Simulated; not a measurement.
# H2SeO4: field gradients as cell or settings change, part 2 of 4

Starting from relaxed positions, H2SeO4 is deformed in several ways, and the gradients at the nuclei are followed. The cell is a COD entry.

DFT, PBE, plane-wave PAW, default files, scalar-relativistic. The steps go on from the part before.

### Step 3. Volume scaled by 1.02, ions relaxed

Input file input.yaml:

```yaml
crystal:
  lattice:
    - [4.6539187731, 0.0, 0.0]
    - [0.0, 8.2348784001, 0.0]
    - [0.0, 0.0, 8.598168536]
  atoms:
    - { symbol: H, position: [0.1876285926, 0.2731905074, 0.2928479443] }
    - { symbol: H, position: [0.6876285926, 0.2268094926, 0.7071520557] }
    - { symbol: H, position: [0.3123714074, 0.7268094926, 0.7928479443] }
    - { symbol: H, position: [0.8123714074, 0.7731905074, 0.2071520557] }
    - { symbol: H, position: [0.7388905009, 0.5410157973, 0.4901724532] }
    - { symbol: H, position: [0.2388905009, 0.9589842027, 0.5098275468] }
    - { symbol: H, position: [0.7611094991, 0.4589842027, -0.0098275468] }
    - { symbol: H, position: [0.2611094991, 0.0410157973, 1.0098275468] }
    - { symbol: Se, position: [0.185716291, 0.5385518431, 0.377036162] }
    - { symbol: Se, position: [0.685716291, 0.9614481569, 0.622963838] }
    - { symbol: Se, position: [0.314283709, 0.4614481569, 0.877036162] }
    - { symbol: Se, position: [0.814283709, 0.0385518431, 0.122963838] }
    - { symbol: O, position: [0.3416131357, 0.355636902, 0.3252239266] }
    - { symbol: O, position: [0.8416131357, 0.144363098, 0.6747760734] }
    - { symbol: O, position: [0.1583868643, 0.644363098, 0.8252239266] }
    - { symbol: O, position: [0.6583868643, 0.855636902, 0.1747760734] }
    - { symbol: O, position: [0.9284858015, 0.4791836476, 0.5119691772] }
    - { symbol: O, position: [0.4284858015, 0.0208163524, 0.4880308228] }
    - { symbol: O, position: [0.5715141985, 0.5208163524, 0.0119691772] }
    - { symbol: O, position: [0.0715141985, 0.9791836476, 0.9880308228] }
    - { symbol: O, position: [0.4508767449, 0.6372520407, 0.4606715854] }
    - { symbol: O, position: [0.9508767449, 0.8627479593, 0.5393284146] }
    - { symbol: O, position: [0.0491232551, 0.3627479593, 0.9606715854] }
    - { symbol: O, position: [0.5491232551, 0.1372520407, 0.0393284146] }
    - { symbol: O, position: [0.034936797, 0.6268459047, 0.2267682831] }
    - { symbol: O, position: [0.534936797, 0.8731540953, 0.7732317169] }
    - { symbol: O, position: [0.465063203, 0.3731540953, 0.7267682831] }
    - { symbol: O, position: [0.965063203, 0.1268459047, 0.2732317169] }
kpoints:
  mp_grid: { grid: [5, 3, 3] }
scf:
  occupations: { method: fermi_dirac, width: 0.02 }
hamiltonian:
  xc: pbe
  pseudopotentials: { kind: paw }
output:
  forces: true
  stress: true
  populations: true
  efg:
    quadrupole_moments_barn: { H: 0.00285783, O: -0.02558 }
    contact_densities: true
  write_density: true
  write_potential: true
  elf: true
  volumetric_format: npy
relax:
  f_tol: 0.02
  max_steps: 60
```

The run is started by

```bash
dft run input.yaml --threads 4 --pin off --max-ram 8192MiB --backend cpu --events-out ev --progress --plain --runs-dir out
```

Standard output:

```text
Warning: output.stress: scf.convergence.dr2_threshold = 1e-7 eV (the SCF's general default) is looser than the 2.8e-9 eV advised for a printed stress (1e-10 eV for each atom of the cell: 28). What an SCF threshold leaves in a stress goes as its square root, and in the free energy as the threshold itself, and one threshold admits the most on a small cell: of the crystals measured, under no hybrid functional and no lock of the moments, on runs that ended without the residual-converged pass, on stresses that held no estimate of that error, the worst erred by over 100 MPa in a component at 1e-7 eV an atom and by under 5 at 1e-10. Every solve of this run answers to scf.convergence.dr2_threshold, and the tensor of one is reported: a single SCF on the reported geometry and on this run's grids (its basis.xc_grid and basis.ecutrho_ratio typed), with scf.convergence.dr2_threshold at 2.8e-9 eV or tighter, prints it and tightens no other solve. Else set scf.convergence.dr2_threshold to 2.8e-9 eV or tighter. The threshold is an SCF's pass mark: one that does not reach it within its budget of iterations ends unconverged, or closes short of it on a stop that the run arms, and scf.convergence.dr2_threshold's page says what that costs each kind of run
Warning: RAYON_NUM_THREADS=4 ignored (pool sized by the plan → 4); use --threads N
Engine: dft, aarch64-unknown-linux-gnu
Pseudopotentials: kind: paw
Pseudopotential: H, paw, valence charge 1, recommended cutoff 420 eV (normal), H.paw
Pseudopotential: Se, paw, valence charge 16, recommended cutoff 420 eV (normal), Se.paw
Pseudopotential: O, paw, valence charge 6, recommended cutoff 420 eV (normal), O.paw
Functional definition: PBE
  parameter kappa = 0.804
  parameter beta = 0.06672455060314922
  exchange = pbe_x(kappa = kappa, mu = beta*pi^2/3)
  correlation = pbe_c(beta = beta)
Crystal: 28 atoms, lattice volume = 329.520 Å³
Basis set: ecut = 420 eV, 6441 PW (Γ), exchange–correlation on 64×120×120 points (8 copies of the dense FFT grid, shifted against one another)
Bands: 112, of which v1, the nominal top of the filled ones, is band 84 counted from 1 (83 counted from 0)
Symmetry: 4 space group operations
Space group: P212121 (ITA 19), of the structure as read, at distance tolerance 6.9e-5 Å
k-points: 12 of 45 (time reversal used)
Non-local potential: H, projectors of the file, l = 0: 2, l = 1: 1
Non-local potential: Se, projectors of the file, l = 0: 2, l = 1: 2, l = 2: 3, l = 3: 1
Non-local potential: O, projectors of the file, l = 0: 2, l = 1: 2, l = 2: 1
PAW form: soft (Blöchl's): semilocal exchange-correlation on the pseudo side does not see the compensation charge
PAW one-centre angular grid: H, 110 points (default); XC on 64 Gauss nodes
PAW one-centre angular grid: Se, 590 points (default); XC on 64 Gauss nodes
PAW one-centre angular grid: O, 110 points (default); XC on 64 Gauss nodes
Initial density: superposition of atomic densities (neutral atoms: chi_scale 0, normalization atom), corrected by the library's trained network
Initial wavefunctions: pseudopotential atomic-orbital guess
Functional: x = pbe(κ = 0.804, μ = 0.2195149727645171), c = pbe(β = 0.06672455060314922)
SCF iter   1: F=—  HF=-31062.415574 eV  |F-HF|=—  |Δ(HF+E_count)|=         —  Δρ=3.41e-3  dr2=3.61e-2  ethr=1.77e-3  ⟨swp⟩=5.8  Hψ=5499  notcnv=0  defer=84
preconditioner: auto → Resta (q_TF=auto, 2.439 Å⁻¹)  ε∞=3.1  [insulator: Δε(μ)=3.373 eV  Ē_g=15.886 eV  σ=0.020 eV  W_gap=1.00  n_scr=78 (ndim 8)  ℏωp=23.1 eV  f_vac=0.192  D(μ)=0.00/eV (n_scr^D=0)  ε∞_Penn≈3.1]
SCF iter   2: F=—  HF=-31062.411737 eV  |F-HF|=—  |Δ(HF+E_count)|=   3.84e-3  Δρ=1.93e-3  dr2=6.68e-3  ethr=2.15e-5  ⟨swp⟩=2.6  Hψ=2062  notcnv=0  defer=288
SCF iter   3: F=—  HF=-31062.412061 eV  |F-HF|=—  |Δ(HF+E_count)|=   3.23e-4  Δρ=7.72e-4  dr2=1.83e-3  ethr=3.97e-6  ⟨swp⟩=2.0  Hψ=1644  notcnv=0  defer=288
SCF iter   4: F=—  HF=-31062.412591 eV  |F-HF|=—  |Δ(HF+E_count)|=   5.30e-4  Δρ=3.16e-4  dr2=2.98e-4  ethr=1.09e-6  ⟨swp⟩=2.0  Hψ=1517  notcnv=0  defer=288
SCF iter   5: F=—  HF=-31062.412720 eV  |F-HF|=—  |Δ(HF+E_count)|=   1.29e-4  Δρ=1.09e-4  dr2=4.47e-5  ethr=1.77e-7  ⟨swp⟩=2.0  Hψ=1644  notcnv=0  defer=288
SCF iter   6: F=-31062.412728 eV  HF=-31062.412728 eV  |F-HF|=1.46e-7  |Δ(HF+E_count)|=   7.89e-6  Δρ=3.46e-5  dr2=3.85e-6  ethr=5.95e-9  ⟨swp⟩=11.0  Hψ=10816  notcnv=0
SCF 1 converged in 6 iterations: F = -31062.412728 eV  dr2 = 3.85e-6
relax step   1: F+E_penalty+E_count = -31062.41272782 eV  Δ(F+E_penalty+E_count) = +0.000e0 eV  max|allowed force component| = 3.181e-1 eV/Å  Δτ_max = 0.0000 Å  (6 SCF iters, dr2 threshold 1.00e-5 eV, accepted)
[... 11 lines left out ...]
relax step   2: F+E_penalty+E_count = -31062.44228638 eV  Δ(F+E_penalty+E_count) = -2.956e-2 eV  max|allowed force component| = 1.615e-1 eV/Å  Δτ_max = 0.0216 Å  (6 SCF iters, dr2 threshold 6.32e-6 eV, accepted)
[... 8 lines left out ...]
relax step   3: F+E_penalty+E_count = -31062.45121339 eV  Δ(F+E_penalty+E_count) = -8.927e-3 eV  max|allowed force component| = 1.973e-2 eV/Å  Δτ_max = 0.0165 Å  (6 SCF iters, dr2 threshold 1.63e-6 eV, accepted)
[... 7 lines left out ...]
relax step   4: F+E_penalty+E_count = -31062.45121366 eV  Δ(F+E_penalty+E_count) = -2.697e-7 eV  max|allowed force component| = 1.973e-2 eV/Å  Δτ_max = 0.0000 Å  (4 SCF iters, accepted)
[... 10 lines left out ...]
relax step   5: F+E_penalty+E_count = -31062.45055329 eV  Δ(F+E_penalty+E_count) = +6.604e-4 eV  max|allowed force component| = 2.402e-2 eV/Å  Δτ_max = 0.0209 Å  (8 SCF iters, rejected (line search))
[... 10 lines left out ...]
relax step   6: F+E_penalty+E_count = -31062.45169520 eV  Δ(F+E_penalty+E_count) = -4.815e-4 eV  max|allowed force component| = 7.012e-3 eV/Å  Δτ_max = 0.0083 Å  (8 SCF iters, accepted)
NSCF: frozen V_eff on 12 k-points
the band table was solved once a step of the walk had ended and its energy, with any forces and stress, was formed, with the checks that follow a solve (7215 applications of the Hamiltonian). They found nothing against the state; the energy, forces and stress were not computed again (output.eigenvalues in the input reference)
SCF converged after 8 iterations
Free energy (F): -31062.451695 eV
Harris-Foulkes:  -31062.451695 eV  (|F-HF|=8.91e-9)
Internal energy: -31062.451695 eV  (E = F + TS)
E sigma→0 (E₀):  -31062.451695 eV
Fermi energy:    2.998999 eV
--- Per-component energies (eV) ---
[... 14 lines left out ...]
--- Forces (eV/Å), atoms counted from 1 ---
  atom   1  H      0.00357726    -0.00308737     0.00132796
  atom   2  H      0.00357726     0.00308737    -0.00132796
  atom   3  H     -0.00357726     0.00308737     0.00132796
  atom   4  H     -0.00357726    -0.00308737    -0.00132796
  atom   5  H      0.00235991    -0.00424479     0.00242860
  atom   6  H      0.00235991     0.00424479    -0.00242860
[... 22 lines left out ...]
  max |Σ_I F_I| component: 1.08e-18 eV/Å
--- Stress (GPa, compression-positive) ---
        1.286518      -0.000000      -0.000000
       -0.000000       1.579058       0.000000
       -0.000000       0.000000       1.608242
  P = ⅓ Tr σ = 1.4913 GPa (14.913 kbar)
--- PAW observables at the nuclei: V_zz in 10²¹ V/m², potentials from the cell's mean, atoms counted from 1 ---
  atom   1  H  V_zz =    +2.511691   η = 0.1664   by run symmetry: allowed   C_q = +0.1736 MHz
            electrostatic potential = -34.634045 V   contact ρ = 2.598877 e/Å³
  atom   2  H  V_zz =    +2.511691   η = 0.1664   by run symmetry: allowed   C_q = +0.1736 MHz
            electrostatic potential = -34.634045 V   contact ρ = 2.598877 e/Å³
  atom   3  H  V_zz =    +2.511691   η = 0.1664   by run symmetry: allowed   C_q = +0.1736 MHz
            electrostatic potential = -34.634045 V   contact ρ = 2.598877 e/Å³
  atom   4  H  V_zz =    +2.511691   η = 0.1664   by run symmetry: allowed   C_q = +0.1736 MHz
            electrostatic potential = -34.634045 V   contact ρ = 2.598877 e/Å³
  atom   5  H  V_zz =    +2.273486   η = 0.1669   by run symmetry: allowed   C_q = +0.1571 MHz
            electrostatic potential = -34.634188 V   contact ρ = 2.555711 e/Å³
  atom   6  H  V_zz =    +2.273486   η = 0.1669   by run symmetry: allowed   C_q = +0.1571 MHz
            electrostatic potential = -34.634188 V   contact ρ = 2.555711 e/Å³
  atom   7  H  V_zz =    +2.273486   η = 0.1669   by run symmetry: allowed   C_q = +0.1571 MHz
            electrostatic potential = -34.634188 V   contact ρ = 2.555711 e/Å³
  atom   8  H  V_zz =    +2.273486   η = 0.1669   by run symmetry: allowed   C_q = +0.1571 MHz
            electrostatic potential = -34.634188 V   contact ρ = 2.555711 e/Å³
  atom   9  Se V_zz =    -7.692132   η = 0.6273   by run symmetry: allowed
            electrostatic potential = -4700.095419 V   contact ρ = 262853.489179 e/Å³
  atom  10  Se V_zz =    -7.692132   η = 0.6273   by run symmetry: allowed
            electrostatic potential = -4700.095419 V   contact ρ = 262853.489179 e/Å³
  atom  11  Se V_zz =    -7.692132   η = 0.6273   by run symmetry: allowed
            electrostatic potential = -4700.095419 V   contact ρ = 262853.489179 e/Å³
  atom  12  Se V_zz =    -7.692132   η = 0.6273   by run symmetry: allowed
            electrostatic potential = -4700.095419 V   contact ρ = 262853.489179 e/Å³
  atom  13  O  V_zz =   +16.065191   η = 0.9060   by run symmetry: allowed   C_q = -9.9367 MHz
            electrostatic potential = -616.560694 V   contact ρ = 2158.851290 e/Å³
  atom  14  O  V_zz =   +16.065191   η = 0.9060   by run symmetry: allowed   C_q = -9.9367 MHz
            electrostatic potential = -616.560694 V   contact ρ = 2158.851290 e/Å³
  atom  15  O  V_zz =   +16.065191   η = 0.9060   by run symmetry: allowed   C_q = -9.9367 MHz
            electrostatic potential = -616.560694 V   contact ρ = 2158.851290 e/Å³
  atom  16  O  V_zz =   +16.065191   η = 0.9060   by run symmetry: allowed   C_q = -9.9367 MHz
            electrostatic potential = -616.560694 V   contact ρ = 2158.851290 e/Å³
  atom  17  O  V_zz =   +16.082846   η = 0.8456   by run symmetry: allowed   C_q = -9.9476 MHz
            electrostatic potential = -616.588575 V   contact ρ = 2159.109289 e/Å³
  atom  18  O  V_zz =   +16.082846   η = 0.8456   by run symmetry: allowed   C_q = -9.9476 MHz
            electrostatic potential = -616.588575 V   contact ρ = 2159.109289 e/Å³
  atom  19  O  V_zz =   +16.082846   η = 0.8456   by run symmetry: allowed   C_q = -9.9476 MHz
            electrostatic potential = -616.588575 V   contact ρ = 2159.109289 e/Å³
  atom  20  O  V_zz =   +16.082846   η = 0.8456   by run symmetry: allowed   C_q = -9.9476 MHz
            electrostatic potential = -616.588575 V   contact ρ = 2159.109289 e/Å³
  atom  21  O  V_zz =   +18.721053   η = 0.1485   by run symmetry: allowed   C_q = -11.5794 MHz
            electrostatic potential = -617.338378 V   contact ρ = 2160.674697 e/Å³
  atom  22  O  V_zz =   +18.721053   η = 0.1485   by run symmetry: allowed   C_q = -11.5794 MHz
            electrostatic potential = -617.338378 V   contact ρ = 2160.674697 e/Å³
  atom  23  O  V_zz =   +18.721053   η = 0.1485   by run symmetry: allowed   C_q = -11.5794 MHz
            electrostatic potential = -617.338378 V   contact ρ = 2160.674697 e/Å³
  atom  24  O  V_zz =   +18.721053   η = 0.1485   by run symmetry: allowed   C_q = -11.5794 MHz
            electrostatic potential = -617.338378 V   contact ρ = 2160.674697 e/Å³
  atom  25  O  V_zz =   +18.608439   η = 0.1458   by run symmetry: allowed   C_q = -11.5097 MHz
            electrostatic potential = -617.351819 V   contact ρ = 2160.769749 e/Å³
  atom  26  O  V_zz =   +18.608439   η = 0.1458   by run symmetry: allowed   C_q = -11.5097 MHz
            electrostatic potential = -617.351819 V   contact ρ = 2160.769749 e/Å³
  atom  27  O  V_zz =   +18.608439   η = 0.1458   by run symmetry: allowed   C_q = -11.5097 MHz
            electrostatic potential = -617.351819 V   contact ρ = 2160.769749 e/Å³
  atom  28  O  V_zz =   +18.608439   η = 0.1458   by run symmetry: allowed   C_q = -11.5097 MHz
            electrostatic potential = -617.351819 V   contact ρ = 2160.769749 e/Å³
--- Band table (eV; the first three rows and the last of 12) ---
[... 4 lines left out ...]
--- Relaxed structure (6 steps of the walk, 5 accepted, 0 SCFs on fresh bases) ---
  F+E_penalty+E_count = -31062.45169520 eV   max|allowed force component| = 7.012e-3 eV/Å
  atoms:
    - { symbol: H, position: [0.18363713091297398, 0.27478982929438645, 0.2922748230622691] }
    - { symbol: H, position: [0.6836371309129741, 0.22521017070561364, 0.707725176937731] }
    - { symbol: H, position: [0.31636286908702616, 0.7252101707056138, 0.7922748230622693] }
    - { symbol: H, position: [0.816362869087026, 0.7747898292943866, 0.207725176937731] }
    - { symbol: H, position: [0.7391221001732778, 0.5411163848248515, 0.4868604963062538] }
    - { symbol: H, position: [0.2391221001732778, 0.9588836151751489, 0.5131395036937464] }
    - { symbol: H, position: [0.7608778998267223, 0.4588836151751486, -0.013139503693746305] }
    - { symbol: H, position: [0.26087789982672216, 0.041116384824851485, 1.0131395036937465] }
    - { symbol: Se, position: [0.18469213949288324, 0.5388167193270217, 0.37580252814252746] }
    - { symbol: Se, position: [0.6846921394928832, 0.9611832806729786, 0.6241974718574727] }
    - { symbol: Se, position: [0.3153078605071168, 0.4611832806729784, 0.8758025281425276] }
    - { symbol: Se, position: [0.8153078605071169, 0.038816719327021604, 0.12419747185747262] }
    - { symbol: O, position: [0.3373423366064947, 0.3563977522992111, 0.3239239151329744] }
    - { symbol: O, position: [0.8373423366064947, 0.14360224770078892, 0.6760760848670258] }
    - { symbol: O, position: [0.16265766339350543, 0.643602247700789, 0.8239239151329746] }
    - { symbol: O, position: [0.6626576633935054, 0.8563977522992113, 0.1760760848670256] }
    - { symbol: O, position: [0.9274820863640787, 0.48044445625369103, 0.5093851867539217] }
    - { symbol: O, position: [0.4274820863640787, 0.01955554374630902, 0.4906148132460785] }
    - { symbol: O, position: [0.5725179136359213, 0.5195555437463091, 0.00938518675392165] }
    - { symbol: O, position: [0.07251791363592135, 0.9804444562536913, 0.9906148132460785] }
    - { symbol: O, position: [0.4489983959992943, 0.6354528056273593, 0.45954043644402764] }
    - { symbol: O, position: [0.9489983959992943, 0.8645471943726409, 0.5404595635559727] }
    - { symbol: O, position: [0.05100160400070574, 0.3645471943726407, 0.9595404364440275] }
    - { symbol: O, position: [0.5510016040007059, 0.1354528056273593, 0.04045956355597253] }
    - { symbol: O, position: [0.036222252334079205, 0.6276166964023673, 0.22670854665575696] }
    - { symbol: O, position: [0.5362222523340793, 0.872383303597633, 0.7732914533442432] }
    - { symbol: O, position: [0.4637777476659208, 0.3723833035976329, 0.726708546655757] }
    - { symbol: O, position: [0.9637777476659207, 0.12761669640236717, 0.2732914533442431] }
--- Löwdin populations: 28 sites ---
  site symbol       q [e]
[... 28 lines left out ...]
  spilling = 0.009733 (of n_electrons = 168.000000)
```

It took 65 s on 4 threads of Arm Neoverse V2, shared host; peak memory 1.3 GiB.

The steps of the relaxation:

```csv
step,energy change (eV),largest force component (eV/Å)
1,0.0000,0.318
2,-0.0296,0.161
3,-0.0385,0.020
4,-0.0385,0.020
5 (rejected),-0.0378,0.024
6,-0.0390,0.007
```

Atom 8 and its like (H) moved farthest, 0.029 Å; the mean move was 0.020 Å.

The run ends with gap on the mesh 3.52 eV, largest force 0.009 eV/Å, pressure 1.5 GPa.

What changed since step 2 (V_zz in 10²¹ V/m²):

```csv
site,atoms,"V_zz, PBE relaxed","V_zz, V × 1.02","η, PBE relaxed","η, V × 1.02"
H1,"1, 2, 3, …",2.50,2.51,0.17,0.17
H5,"5, 6, 7, …",2.23,2.27,0.17,0.17
Se,"9, 10, 11, …",-7.59,-7.69,0.62,0.63
O13,"13, 14, 15, …",16.07,16.07,0.90,0.91
O17,"17, 18, 19, …",16.09,16.08,0.84,0.85
O21,"21, 22, 23, …",18.68,18.72,0.15,0.15
O25,"25, 26, 27, …",18.61,18.61,0.14,0.15
```

The sizes of the gradients above 0.15 moved by 0.2 % in the median, 1.9 % at the site that moves most (small gradients counted from 0.15; H5, 2.232 to 2.273).

Density in a lattice plane of the grid's cell (edges 8.23 and 8.60 Å, at 0.163 of the third edge), which holds H and Se and O.

Ten even steps from ' ' (0.01 e/Å³) to '@' (26.46 e/Å³):
```
                                            
                                            
                          ..::..            
                          ..::..            
                                            
                                            
                                            
                                            
                                            
                                            
                                            
                      ==@@::                
                      ==@@::                
                                            
                                            
                                            
                                            
                                            
                                            
..                                        ..
```
Columns run along the first of these edges and rows up along the second, over one cell in 22 and 20 even steps from the bottom left corner. Atoms in the plane (fractional): H at (0.27, 0.29), Se at (0.54, 0.38), O at (0.64, 0.82).

ELF in the same plane.

Ten even steps from ' ' (0.00) to '@' (0.92):
```
%%%%++..  --##%%######==::--****--    ++%%%%
##++::    ::++########++==##@@@@##::  ..++**
::..        ..--==****++**##++%%%%--      ..
                ::======##%%++####--        
                ..::::::++%%@@%%++..        
              ......    ..++**==..          
                                      ..    
                      ..          ..--==::..
--..              ..::::..        ..====----
==::              ..::----::..      ::--::++
..                ..==******==::      ......
            ::==--==**--::++++::            
  ..----..::####**++**==::++**--..          
::++##**--==@@@@**++++****##**++--..        
::++####==::####++--::--**##%%%%**--        
  ::==++--........    ::**%%@@@@##--        
                      ..++%%%%##++        ..
==::          ..::..      ::--::..    ::++++
%%##==      ==####**--              ..**%%%%
%%@@**..  ::##@@%%%%**--            ::##@@%%
```
Columns run along the first of these edges and rows up along the second, over one cell in 22 and 20 even steps from the bottom left corner. Atoms in the plane (fractional): H at (0.27, 0.29), Se at (0.54, 0.38), O at (0.64, 0.82).

Both are smooth fields of the valence electrons: close to the nuclei they are not physical.

Outside the cores ELF peaks at 0.96 at H; 0.90 beside O, off the lines to its neighbours, 0.6 Å from O; 0.73 in the shell around O, 0.7 Å from O.

[end of part 2 of 4]
